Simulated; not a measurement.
**TaCl (quintet): wB97M-V, B2PLYP, RPA-PBE over vertical spin and charge gaps, def2-SVP**

How well do these functionals follow the top wave-function level for TaCl (quintet) over vertical spin and charge gaps?

Method: def2-SVP, all electrons in the functionals, frozen cores in the correlation of double hybrids and RPA; program: unnamed code, Gaussian basis.

Plan: wB97M-V, B2PLYP, RPA-PBE, at charge 0, quintet; charge 0, triplet; charge 0, septet; charge 1, quartet; charge 1, sextet.

25 further runs of the same task are left out: 11 for a known fault of the program, 7 that didn't finish, 7 set aside as unsound or not needed.

### Step 1. The geometry

The geometry is a PBE0/def2-TZVP stationary point (not a proven minimum). No spin-orbit coupling is included. Elements past krypton take def2 core potentials.

2 atoms, charge 0, spin multiplicity 5.

Atoms are counted from 1 here; the program's logs count them from 0.

Bond lengths: Ta1–Cl2 2.292 Å.

No dispersion term is added; wB97M-V holds VV10 nonlocal correlation.

The geometry shown and the zero of energy belong to the point charge 0, quintet. The yardstick, UCCSD(T), and other wave-function levels (R restricted, U unrestricted, valence and pair active spaces) come from earlier runs.

### Step 2. wB97M-V, charge 0, quintet

in.yaml

```yaml
crystal:
  periodic: [false, false, false]
  atoms:
    - {symbol: Ta, position_ang: [0.000000, 0.000000, 0.000000]}
    - {symbol: Cl, position_ang: [0.000000, 0.000000, 2.292200]}
basis:
  gaussian: {orbitals: def2-SVP}
magnetization: {spin_polarized: true, initial_magnetization: 4}
hamiltonian: {xc: {name: wB97M-V}}
output: {orbitals: {seedname: orbitals}}
```

Started as:

```console
dft run in.yaml --threads 1 --pin off --events-out ev --progress --plain --max-ram 2393MiB
```

What it wrote, cut to the lines that bear on the results:

```text
Functional definition: wB97M-V
  name "wB97M-V"
  cite "Mardirossian & Head-Gordon, J. Chem. Phys. 144, 214110 (2016) doi:10.1063/1.4952647"
  cite "Becke, J. Chem. Phys. 107, 8554 (1997) doi:10.1063/1.475007"
  cite "Vydrov & Van Voorhis, J. Chem. Phys. 133, 244103 (2010) doi:10.1063/1.3521275"
  # Of w^i u^j: cxij and so on, Table III.
[...]
  gx(w, u) = 1 - cx + cx01*u + cx10*w
  gss(w, u) = css00 + css04*u^4 + css10*w + css20*w^2 + css43*w^4*u^3
  gos(w, u) = cos00 + cos10*w + (cos20 + cos21*u)*w^2 + (cos60 + cos61*u)*w^6
[...]
      + integral(e_c_pw_mod_opposite_spin*gos(b97_w_opposite, b97_u_opposite)) + vv10(b, c)
475 factors; integrals over basis functions are off by at most 1.2e-3 eV
111 factors; integrals over basis functions are off by at most 1.7e-4 eV
[...]
mean field -14064.61703531 eV, -516.8651427077 hartree, gradient 5.0e-6 eV, S^2 6.005239; 3 other end points of the search recorded, 0 dependent functions left out
reference -14064.61707069 eV, -516.8651440078 hartree; 17, 13 occupied and 33, 37 virtual orbitals, 475 factors
Total energy: -14064.61707069 eV, -516.8651440078 hartree
```

Run time: 41 s. Hardware: 1 thread of AMD EPYC, shared host; peak memory 0.28 GiB.

From the report: ⟨S²⟩ of the determinant 6.005 (pure quintet: 6.00).

### Step 3. wB97M-V, charge 0, triplet

in.yaml

```yaml
crystal:
  periodic: [false, false, false]
  atoms:
    - {symbol: Ta, position_ang: [0.000000, 0.000000, 0.000000]}
    - {symbol: Cl, position_ang: [0.000000, 0.000000, 2.292200]}
basis:
  gaussian: {orbitals: def2-SVP}
magnetization: {spin_polarized: true, initial_magnetization: 2}
hamiltonian: {xc: {name: wB97M-V}}
output: {forces: true, orbitals: {seedname: orbitals}}
```

Same command.

What it wrote, cut to the lines that bear on the results:

```text
Functional definition: wB97M-V
  name "wB97M-V"
  cite "Mardirossian & Head-Gordon, J. Chem. Phys. 144, 214110 (2016) doi:10.1063/1.4952647"
  cite "Becke, J. Chem. Phys. 107, 8554 (1997) doi:10.1063/1.475007"
  cite "Vydrov & Van Voorhis, J. Chem. Phys. 133, 244103 (2010) doi:10.1063/1.3521275"
  # Of w^i u^j: cxij and so on, Table III.
[...]
  gx(w, u) = 1 - cx + cx01*u + cx10*w
  gss(w, u) = css00 + css04*u^4 + css10*w + css20*w^2 + css43*w^4*u^3
  gos(w, u) = cos00 + cos10*w + (cos20 + cos21*u)*w^2 + (cos60 + cos61*u)*w^6
[...]
      + integral(e_c_pw_mod_opposite_spin*gos(b97_w_opposite, b97_u_opposite)) + vv10(b, c)
475 factors; integrals over basis functions are off by at most 1.2e-3 eV
111 factors; integrals over basis functions are off by at most 1.7e-4 eV
[...]
mean field -14064.82375645 eV, -516.8727395695 hartree, gradient 2.7e-6 eV, S^2 2.057163; 6 other end points of the search recorded, 0 dependent functions left out
[...]
reference -14064.82379285 eV, -516.8727409074 hartree; 16, 14 occupied and 34, 36 virtual orbitals, 475 factors
Total energy: -14064.82379285 eV, -516.8727409074 hartree
Atom 0 at     0.000000     0.000000     0.000000 Å, force    -0.000000     0.000000     0.451006 eV/Å
Atom 1 at     0.000000     0.000000     2.292200 Å, force     0.000000    -0.000000    -0.451006 eV/Å
Dipole moment:    -0.000000     0.000000    -0.418194 e Å
```

Wall time 64 s (1 thread of AMD EPYC, shared host); peak memory 0.28 GiB.

From the report: ⟨S²⟩ of the determinant 2.057 (pure triplet: 2.00).

From charge 0, quintet: -19.9 kJ/mol.

### Step 4. wB97M-V, charge 0, septet

in.yaml: that of step 3 with these lines changed.

```diff
@@ -7,3 +7,3 @@
   gaussian: {orbitals: def2-SVP}
-magnetization: {spin_polarized: true, initial_magnetization: 2}
+magnetization: {spin_polarized: true, initial_magnetization: 6}
 hamiltonian: {xc: {name: wB97M-V}}
```

The command is unchanged.

What it wrote, cut to the lines that bear on the results:

```text
Functional definition: wB97M-V
  name "wB97M-V"
  cite "Mardirossian & Head-Gordon, J. Chem. Phys. 144, 214110 (2016) doi:10.1063/1.4952647"
  cite "Becke, J. Chem. Phys. 107, 8554 (1997) doi:10.1063/1.475007"
  cite "Vydrov & Van Voorhis, J. Chem. Phys. 133, 244103 (2010) doi:10.1063/1.3521275"
  # Of w^i u^j: cxij and so on, Table III.
[...]
  gx(w, u) = 1 - cx + cx01*u + cx10*w
  gss(w, u) = css00 + css04*u^4 + css10*w + css20*w^2 + css43*w^4*u^3
  gos(w, u) = cos00 + cos10*w + (cos20 + cos21*u)*w^2 + (cos60 + cos61*u)*w^6
[...]
      + integral(e_c_pw_mod_opposite_spin*gos(b97_w_opposite, b97_u_opposite)) + vv10(b, c)
475 factors; integrals over basis functions are off by at most 1.2e-3 eV
111 factors; integrals over basis functions are off by at most 1.7e-4 eV
[...]
mean field -14058.89990097 eV, -516.6550418958 hartree, gradient 2.9e-5 eV, S^2 12.003423; 4 other end points of the search recorded, 0 dependent functions left out
[...]
reference -14058.89993869 eV, -516.6550432822 hartree; 18, 12 occupied and 32, 38 virtual orbitals, 475 factors
Total energy: -14058.89993869 eV, -516.6550432822 hartree
Atom 0 at     0.000000     0.000000     0.000000 Å, force     0.000000    -0.000000    -4.795228 eV/Å
Atom 1 at     0.000000     0.000000     2.292200 Å, force     0.000000     0.000000     4.795228 eV/Å
Dipole moment:     0.000000     0.000000     0.603814 e Å
```

Wall time 31 s (1 thread of AMD EPYC, shared host); peak memory 0.28 GiB.

From the report: ⟨S²⟩ of the determinant 12.003 (pure septet: 12.00).

From charge 0, quintet: +551.6 kJ/mol.

### Step 5. wB97M-V, charge 1, quartet

in.yaml: that of step 4 with these lines changed.

```diff
@@ -7,3 +7,4 @@
   gaussian: {orbitals: def2-SVP}
-magnetization: {spin_polarized: true, initial_magnetization: 6}
+total_charge: 1
+magnetization: {spin_polarized: true, initial_magnetization: 3}
 hamiltonian: {xc: {name: wB97M-V}}
```

Same command.

What it wrote, cut to the lines that bear on the results:

```text
Functional definition: wB97M-V
  name "wB97M-V"
  cite "Mardirossian & Head-Gordon, J. Chem. Phys. 144, 214110 (2016) doi:10.1063/1.4952647"
  cite "Becke, J. Chem. Phys. 107, 8554 (1997) doi:10.1063/1.475007"
  cite "Vydrov & Van Voorhis, J. Chem. Phys. 133, 244103 (2010) doi:10.1063/1.3521275"
  # Of w^i u^j: cxij and so on, Table III.
[...]
  gx(w, u) = 1 - cx + cx01*u + cx10*w
  gss(w, u) = css00 + css04*u^4 + css10*w + css20*w^2 + css43*w^4*u^3
  gos(w, u) = cos00 + cos10*w + (cos20 + cos21*u)*w^2 + (cos60 + cos61*u)*w^6
[...]
      + integral(e_c_pw_mod_opposite_spin*gos(b97_w_opposite, b97_u_opposite)) + vv10(b, c)
475 factors; integrals over basis functions are off by at most 1.2e-3 eV
111 factors; integrals over basis functions are off by at most 1.7e-4 eV
[...]
mean field -14057.61663874 eV, -516.6078828788 hartree, gradient 6.5e-6 eV, S^2 3.758328; 8 other end points of the search recorded, 0 dependent functions left out
[...]
reference -14057.61667978 eV, -516.6078843870 hartree; 16, 13 occupied and 34, 37 virtual orbitals, 475 factors
Total energy: -14057.61667978 eV, -516.6078843870 hartree
Atom 0 at     0.000000     0.000000     0.000000 Å, force     0.000000    -0.000001     1.901668 eV/Å
Atom 1 at     0.000000     0.000000     2.292200 Å, force    -0.000000     0.000001    -1.901668 eV/Å
Dipole moment:     0.000001    -0.000000    -0.915641 e Å
```

Wall time 49 s (1 thread of AMD EPYC, shared host); peak memory 0.28 GiB.

From the report: ⟨S²⟩ of the determinant 3.758 (pure quartet: 3.75).

From charge 0, quintet: +675.4 kJ/mol.

### Step 6. wB97M-V, charge 1, sextet

in.yaml: that of step 5 with these lines changed.

```diff
@@ -8,4 +8,4 @@
 total_charge: 1
-magnetization: {spin_polarized: true, initial_magnetization: 3}
+magnetization: {spin_polarized: true, initial_magnetization: 5}
 hamiltonian: {xc: {name: wB97M-V}}
-output: {forces: true, orbitals: {seedname: orbitals}}
+output: {orbitals: {seedname: orbitals}}
```

The command is unchanged.

What it wrote, cut to the lines that bear on the results:

```text
Functional definition: wB97M-V
  name "wB97M-V"
  cite "Mardirossian & Head-Gordon, J. Chem. Phys. 144, 214110 (2016) doi:10.1063/1.4952647"
  cite "Becke, J. Chem. Phys. 107, 8554 (1997) doi:10.1063/1.475007"
  cite "Vydrov & Van Voorhis, J. Chem. Phys. 133, 244103 (2010) doi:10.1063/1.3521275"
  # Of w^i u^j: cxij and so on, Table III.
[...]
  gx(w, u) = 1 - cx + cx01*u + cx10*w
  gss(w, u) = css00 + css04*u^4 + css10*w + css20*w^2 + css43*w^4*u^3
  gos(w, u) = cos00 + cos10*w + (cos20 + cos21*u)*w^2 + (cos60 + cos61*u)*w^6
[...]
      + integral(e_c_pw_mod_opposite_spin*gos(b97_w_opposite, b97_u_opposite)) + vv10(b, c)
475 factors; integrals over basis functions are off by at most 1.2e-3 eV
111 factors; integrals over basis functions are off by at most 1.7e-4 eV
[...]
mean field -14053.28155970 eV, -516.4485716625 hartree, gradient 4.3e-6 eV, S^2 8.753396; 5 other end points of the search recorded, 0 dependent functions left out
reference -14053.28159993 eV, -516.4485731412 hartree; 17, 12 occupied and 33, 38 virtual orbitals, 475 factors
Total energy: -14053.28159993 eV, -516.4485731412 hartree
```

It took 93 s on 1 thread of AMD EPYC, shared host; peak memory 0.28 GiB.

From the report: ⟨S²⟩ of the determinant 8.753 (pure sextet: 8.75).

From charge 0, quintet: +1093.7 kJ/mol.

### Step 7. B2PLYP, charge 0, quintet

in.yaml

```yaml
crystal:
  periodic: [false, false, false]
  atoms:
    - {symbol: Ta, position_ang: [0.000000, 0.000000, 0.000000]}
    - {symbol: Cl, position_ang: [0.000000, 0.000000, 2.292200]}
basis:
  gaussian: {orbitals: def2-SVP}
magnetization: {spin_polarized: true, initial_magnetization: 4}
hamiltonian: {xc: {name: B2PLYP}}
correlation: {electrons: outside_noble_gas}
```

The command is unchanged.

What it wrote, cut to the lines that bear on the results:

```text
Functional definition: B2PLYP
  name "B2PLYP"
  cite "Grimme, J. Chem. Phys. 124, 034108 (2006) doi:10.1063/1.2148954"
  cite "Becke, Phys. Rev. A 38, 3098 (1988) doi:10.1103/PhysRevA.38.3098"
  cite "Lee, Yang & Parr, Phys. Rev. B 37, 785 (1988) doi:10.1103/PhysRevB.37.785"
[...]
475 factors; integrals over basis functions are off by at most 1.2e-3 eV
[...]
mean field -14056.61283645 eV, -516.5709938251 hartree, gradient 3.1e-6 eV, S^2 6.005254; 6 other end points of the search recorded, 0 dependent functions left out
9 core orbitals not correlated: weight in the atoms' cores, before any rotation towards them, 0.997 or more for the frozen orbitals, at most 0.002 for the correlated occupied ones
reference -14056.61294875 eV, -516.5709979520 hartree; 8, 4 occupied and 33, 37 virtual orbitals, 475 factors
second order -6.23077937 eV of doubles, -0.00000000 eV of singles
Total energy: -14058.29525918 eV, -516.6328217200 hartree
```

Run time: 18 s. Hardware: 1 thread of AMD EPYC, shared host.

From the report: ⟨S²⟩ of the determinant 6.005 (pure quintet: 6.00).

### Step 8. B2PLYP, charge 0, triplet

in.yaml: that of step 7 with these lines changed.

```diff
@@ -7,3 +7,3 @@
   gaussian: {orbitals: def2-SVP}
-magnetization: {spin_polarized: true, initial_magnetization: 4}
+magnetization: {spin_polarized: true, initial_magnetization: 2}
 hamiltonian: {xc: {name: B2PLYP}}
```

The command is unchanged.

What it wrote, cut to the lines that bear on the results:

```text
Functional definition: B2PLYP
  name "B2PLYP"
  cite "Grimme, J. Chem. Phys. 124, 034108 (2006) doi:10.1063/1.2148954"
  cite "Becke, Phys. Rev. A 38, 3098 (1988) doi:10.1103/PhysRevA.38.3098"
  cite "Lee, Yang & Parr, Phys. Rev. B 37, 785 (1988) doi:10.1103/PhysRevB.37.785"
[...]
475 factors; integrals over basis functions are off by at most 1.2e-3 eV
[...]
mean field -14056.59991742 eV, -516.5705190597 hartree, gradient 5.0e-6 eV, S^2 2.142972; 8 other end points of the search recorded, 0 dependent functions left out
9 core orbitals not correlated: weight in the atoms' cores, before any rotation towards them, 0.997 or more for the frozen orbitals, at most 0.002 for the correlated occupied ones
reference -14056.60002671 eV, -516.5705230757 hartree; 7, 5 occupied and 34, 36 virtual orbitals, 475 factors
second order -6.93161814 eV of doubles, -0.00000000 eV of singles
Total energy: -14058.47156360 eV, -516.6393007882 hartree
```

It took 22 s on 1 thread of AMD EPYC, shared host.

From the report: ⟨S²⟩ of the determinant 2.143 (pure triplet: 2.00).

From charge 0, quintet: -17.0 kJ/mol.

[end of part 1 of 2]
